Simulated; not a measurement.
**ZrH₂ (singlet): one geometry, many settings at angle H2–Zr1–H3 = 68.4°**

What do other methods and options give for ZrH₂ (singlet) at this geometry, and how long do they take?

The runs use an electronic-structure code, Gaussian basis; the settings change from run to run.

21 further runs of the same task are left out: 14 for a known fault of the program, 5 that didn't finish, 2 set aside as unsound or not needed.

### Step 1. What is computed

The geometry derives from a PBE0/def2-TZVP stationary point (not a proven minimum). One angle is set to the value named; bond lengths are kept. No spin-orbit coupling is included. Elements past krypton take def2 core potentials.

3 atoms, charge 0, spin multiplicity 1.

Atoms are counted from 1 here; the program's logs count them from 0.

Bond lengths: Zr1–H2 1.929 Å, Zr1–H3 1.929 Å. Angles: H2–Zr1–H3 68.4°.

As a file:

```xyz
3
H2Zr
Zr   -0.0345    0.0000    0.0000
H     1.5608    0.0000   -1.0841
H     1.5608    0.0000    1.0841
```

### Step 2. CISD/def2-mTZVP

in.yaml reads:

```yaml
crystal:
  periodic: [false, false, false]
  atoms:
    - {symbol: Zr, position_ang: [-0.034490, 0.000000, 0.000000]}
    - {symbol: H, position_ang: [1.560783, 0.000000, -1.084146]}
    - {symbol: H, position_ang: [1.560783, 0.000000, 1.084146]}
basis:
  gaussian: {orbitals: def2-mTZVP}
correlation: {active_space: {ras: {orbitals: [3, 0, 32], electrons: 6, max_holes: 2, max_particles: 2}, fixed_orbitals: true}}
output: {forces: true}
```

Launch:

```
> dft run in.yaml --threads 1 --pin off --events-out ev --progress --plain --max-ram 2393MiB
```

What it wrote:

```text
Functional definition: HF
  name "HF"
  cite "Fock, Z. Phys. 61, 126 (1930) doi:10.1007/BF01340294"
  parent pbe
  exchange = exact_x
  correlation = 0
463 factors; integrals over basis functions are off by at most 2.2e-4 eV
mean field evaluation 1: about -1290.6320 eV, gradient 2.1e1 eV
mean field evaluation 2: about -1290.6366 eV, gradient 2.1e1 eV
mean field evaluation 4: about -1293.0082 eV, gradient 2.3e0 eV
mean field evaluation 8: about -1293.1367 eV, gradient 3.8e-1 eV
mean field evaluation 16: about -1293.1482 eV, gradient 2.9e-5 eV
mean field evaluation 32: about -1292.3925 eV, gradient 4.4e0 eV
mean field evaluation 64: about -1292.2206 eV, gradient 2.3e-1 eV
mean field evaluation 96: about -1293.1445 eV, gradient 1.4e-1 eV
mean field -1293.14822937 eV, -47.5223209020 hartree, gradient 2.2e-6 eV, S^2 0.000000; 11 other end points of the search recorded, 0 dependent functions left out
reference -1293.14822937 eV, -47.5223209020 hartree; 7, 7 occupied and 32, 32 virtual orbitals, 463 factors
state -1295.67944597 eV, -47.6153413962 hartree
the calculation of the forces begins
Total energy: -1295.67944597 eV, -47.6153413962 hartree
Atom 0 at    -0.034490     0.000000     0.000000 Å, force     1.627321     0.000000    -0.000000 eV/Å
Atom 1 at     1.560783     0.000000    -1.084146 Å, force    -0.813661    -0.000000     0.256850 eV/Å
Atom 2 at     1.560783     0.000000     1.084146 Å, force    -0.813661    -0.000000    -0.256850 eV/Å
Dipole moment:    -0.513803    -0.000000     0.000000 e Å
```

Wall time 6.5 s (1 thread of Intel Xeon at 2.50GHz, shared host).

From the report: 3,705 determinants.

### Step 3. MP2 on RHF/def2-SVP

in.yaml reads:

```yaml
crystal:
  periodic: [false, false, false]
  atoms:
    - {symbol: Zr, position_ang: [-0.034490, 0.000000, 0.000000]}
    - {symbol: H, position_ang: [1.560783, 0.000000, -1.084146]}
    - {symbol: H, position_ang: [1.560783, 0.000000, 1.084146]}
basis:
  gaussian: {orbitals: def2-SVP}
magnetization: {spin_polarized: false}
correlation: {method: mp2, electrons: outside_noble_gas}
```

The command is unchanged.

What it wrote, shortened:

```text
Functional definition: HF
  name "HF"
  cite "Fock, Z. Phys. 61, 126 (1930) doi:10.1007/BF01340294"
  parent pbe
[...]
436 factors; integrals over basis functions are off by at most 8.3e-4 eV
[...]
mean field -1293.00896687 eV, -47.5172030994 hartree, gradient 1.1e-6 eV, S^2 0.000000; 11 other end points of the search recorded, 0 dependent functions left out; unrestricted orbitals would lower it
4 core orbitals not correlated: weight in the atoms' cores, before any rotation towards them, 0.999 or more for the frozen orbitals, at most 0.000 for the correlated occupied ones
reference -1293.00896687 eV, -47.5172030994 hartree; 3, 3 occupied and 34, 34 virtual orbitals, 436 factors
second order -2.47638814 eV of doubles, -0.00000000 eV of singles
Total energy: -1295.48535500 eV, -47.6082086849 hartree
```

Run time: 5.5 s. Hardware: 1 thread of Intel Xeon at 2.50GHz, shared host.

### Step 4. BCCD on RHF/def2-SVP

Edit in.yaml of step 3 so:

```diff
@@ -9,2 +9,3 @@
 magnetization: {spin_polarized: false}
-correlation: {method: mp2, electrons: outside_noble_gas}
+correlation: {method: bccd, electrons: outside_noble_gas, diis_vectors: 2}
+scf: {lower_state_search: light}
```

The command is unchanged.

What it wrote, shortened:

```text
Functional definition: HF
  name "HF"
  cite "Fock, Z. Phys. 61, 126 (1930) doi:10.1007/BF01340294"
  parent pbe
[...]
436 factors; integrals over basis functions are off by at most 8.3e-4 eV
[...]
mean field -1293.00896687 eV, -47.5172030994 hartree, gradient 1.1e-6 eV, S^2 0.000000; 13 other end points of the search recorded, 0 dependent functions left out; unrestricted orbitals would lower it
determinant -1293.00896687 eV, -47.5172030994 hartree, with singles and doubles -1296.29096827 eV, -47.6378144264 hartree
determinant -1292.05827142 eV, -47.4822656860 hartree, with singles and doubles -1295.02309948 eV, -47.5912211078 hartree
determinant -1292.00421387 eV, -47.4802791079 hartree, with singles and doubles -1294.95129772 eV, -47.5885824417 hartree
determinant -1289.73352556 eV, -47.3968328516 hartree, with singles and doubles -1292.66154582 eV, -47.5044356114 hartree
4 core orbitals not correlated: weight in the atoms' cores, before any rotation towards them, 0.999 or more for the frozen orbitals, at most 0.000 for the correlated occupied ones
reference -1293.00896687 eV, -47.5172030994 hartree; 3, 3 occupied and 34, 34 virtual orbitals, 436 factors
second order -2.47638814 eV of doubles, -0.00000000 eV of singles
cycle   1  -3.27789917 eV  change    4.1e-3 eV  update   1.3e-2
[...]
cycle  34  -3.28024467 eV  change    3.6e-6 eV  update   3.9e-6
Total energy: -1296.28921154 eV, -47.6377498676 hartree
```

Wall time 13 s (1 thread of Intel Xeon at 2.50GHz, shared host).

From the report: correlation -3.2802 eV; largest double amplitude 0.20.

### Step 5. BCCD on RHF/def2-SVP

Edit in.yaml of step 4 so:

```diff
@@ -9,3 +9,3 @@
 magnetization: {spin_polarized: false}
-correlation: {method: bccd, electrons: outside_noble_gas, diis_vectors: 2}
-scf: {lower_state_search: light}
+correlation: {method: bccd, electrons: all}
+scf: {lower_state_search: full}
```

Launched as before.

What it wrote, shortened:

```text
Functional definition: HF
  name "HF"
  cite "Fock, Z. Phys. 61, 126 (1930) doi:10.1007/BF01340294"
  parent pbe
[...]
436 factors; integrals over basis functions are off by at most 8.3e-4 eV
[...]
mean field -1293.00896687 eV, -47.5172030994 hartree, gradient 1.1e-6 eV, S^2 0.000000; 17 other end points of the search recorded, 0 dependent functions left out; unrestricted orbitals would lower it
determinant -1293.00896687 eV, -47.5172030994 hartree, with singles and doubles -1299.90749319 eV, -47.7707192656 hartree
determinant -1292.05827142 eV, -47.4822656860 hartree, with singles and doubles -1298.57386944 eV, -47.7217094968 hartree
determinant -1292.00421387 eV, -47.4802791079 hartree, with singles and doubles -1298.51937790 eV, -47.7197069699 hartree
determinant -1291.31843600 eV, -47.4550772358 hartree, with singles and doubles -1297.87793449 eV, -47.6961343591 hartree
determinant -1289.73352556 eV, -47.3968328516 hartree, with singles and doubles -1296.11986510 eV, -47.6315265008 hartree
reference -1293.00896687 eV, -47.5172030994 hartree; 7, 7 occupied and 34, 34 virtual orbitals, 436 factors
second order -6.23002903 eV of doubles, -0.00000000 eV of singles
cycle   1  -6.88388844 eV  change    1.5e-2 eV  update   1.4e-2
[...]
cycle  14  -6.88528074 eV  change    6.2e-6 eV  update   1.0e-5
Total energy: -1299.89424761 eV, -47.7702324998 hartree
```

Run time: 15 s. Hardware: 1 thread of Intel Xeon at 2.50GHz, shared host.

From the report: correlation -6.8853 eV; largest double amplitude 0.14.

### Step 6. BCCD on UHF/def2-mTZVP

in.yaml reads:

```yaml
crystal:
  periodic: [false, false, false]
  atoms:
    - {symbol: Zr, position_ang: [-0.034490, 0.000000, 0.000000]}
    - {symbol: H, position_ang: [1.560783, 0.000000, -1.084146]}
    - {symbol: H, position_ang: [1.560783, 0.000000, 1.084146]}
basis:
  gaussian: {orbitals: def2-mTZVP}
magnetization: {spin_polarized: true, initial_magnetization: 0}
correlation: {method: bccd, electrons: outside_noble_gas}
scf: {lower_state_search: light}
```

Launched as before.

What it wrote, shortened:

```text
Functional definition: HF
  name "HF"
  cite "Fock, Z. Phys. 61, 126 (1930) doi:10.1007/BF01340294"
  parent pbe
[...]
463 factors; integrals over basis functions are off by at most 2.2e-4 eV
[...]
mean field -1293.83457215 eV, -47.5475435340 hartree, gradient 1.5e-8 eV, S^2 0.945724; 54 other end points of the search recorded, 0 dependent functions left out
determinant -1293.83457215 eV, -47.5475435340 hartree, with singles and doubles -1295.79493948 eV, -47.6195857045 hartree
determinant -1293.83440491 eV, -47.5475373880 hartree, with singles and doubles -1295.78657531 eV, -47.6192783270 hartree
determinant -1293.79341637 eV, -47.5460310870 hartree, with singles and doubles -1295.85825710 eV, -47.6219125840 hartree
determinant -1293.78220622 eV, -47.5456191216 hartree, with singles and doubles -1295.66762514 eV, -47.6149069887 hartree
[...]
determinant -1293.51474362 eV, -47.5357900524 hartree, with singles and doubles -1295.70312938 eV, -47.6162117454 hartree
determinant -1293.47502814 eV, -47.5343305354 hartree, with singles and doubles -1295.87836341 eV, -47.6226514776 hartree
determinant -1293.45128827 eV, -47.5334581113 hartree, with singles and doubles -1295.89829053 eV, -47.6233837856 hartree
determinant -1293.29354309 eV, -47.5276610828 hartree, with singles and doubles -1295.87800325 eV, -47.6226382419 hartree
[...]
4 core orbitals not correlated: weight in the atoms' cores, before any rotation towards them, 0.999 or more for the frozen orbitals, at most 0.000 for the correlated occupied ones
reference -1293.79341637 eV, -47.5460310870 hartree; 3, 3 occupied and 32, 32 virtual orbitals, 463 factors
second order -1.38840989 eV of doubles, -0.00000000 eV of singles
cycle   1  -2.11525157 eV  change   -2.5e-2 eV  update   2.0e-2
[...]
cycle  32  -2.09741152 eV  change    3.3e-6 eV  update   2.7e-6
Total energy: -1295.89082789 eV, -47.6231095386 hartree
```

Wall time 2.3 min (1 thread of Intel Xeon at 2.50GHz, shared host).

From the report: ⟨S²⟩ of the determinant 0.960 (pure singlet: 0.00); correlation -2.0974 eV; largest double amplitude 0.18. The determinant is far from a pure spin state, so its energy mixes those of several spin states (harmless only where they are near-degenerate, as at dissociation).

### Step 7. The runs in one table

Where basis and cores are those of an earlier FCI/def2-SVP run (-1296.4780 eV), and the state is the same kind, the miss against it is given.

| level | correlated | functions | energy (eV) | from FCI (meV) | time |
| --- | --- | --- | --- | --- | --- |
| CISD/def2-mTZVP | outside noble gas | 39 | -1295.6794 |  | 6.5 s |
| MP2 on RHF/def2-SVP | outside noble gas | 41 | -1295.4854 | 992.7 | 5.5 s |
| BCCD on RHF/def2-SVP | outside noble gas | 41 | -1296.2892 | 188.8 | 13 s |
| BCCD on RHF/def2-SVP | all | 41 | -1299.8942 |  | 15 s |
| BCCD on UHF/def2-mTZVP | outside noble gas | 39 | -1295.8908 |  | 2.3 min |

### Step 8. Results

```
quantity                            value
    runs                                5
quickest       MP2 on RHF/def2-SVP, 5.5 s
 slowest  BCCD on UHF/def2-mTZVP, 2.3 min
```

In words: Total energies in different bases, with other cores or another treatment of relativity can't be set against each other. BCCD on UHF/def2-mTZVP took 25 times as long as MP2 on RHF/def2-SVP; the jobs differ in more than the method. Among the correlated runs with a miss given, it spans +189 to +993 meV.
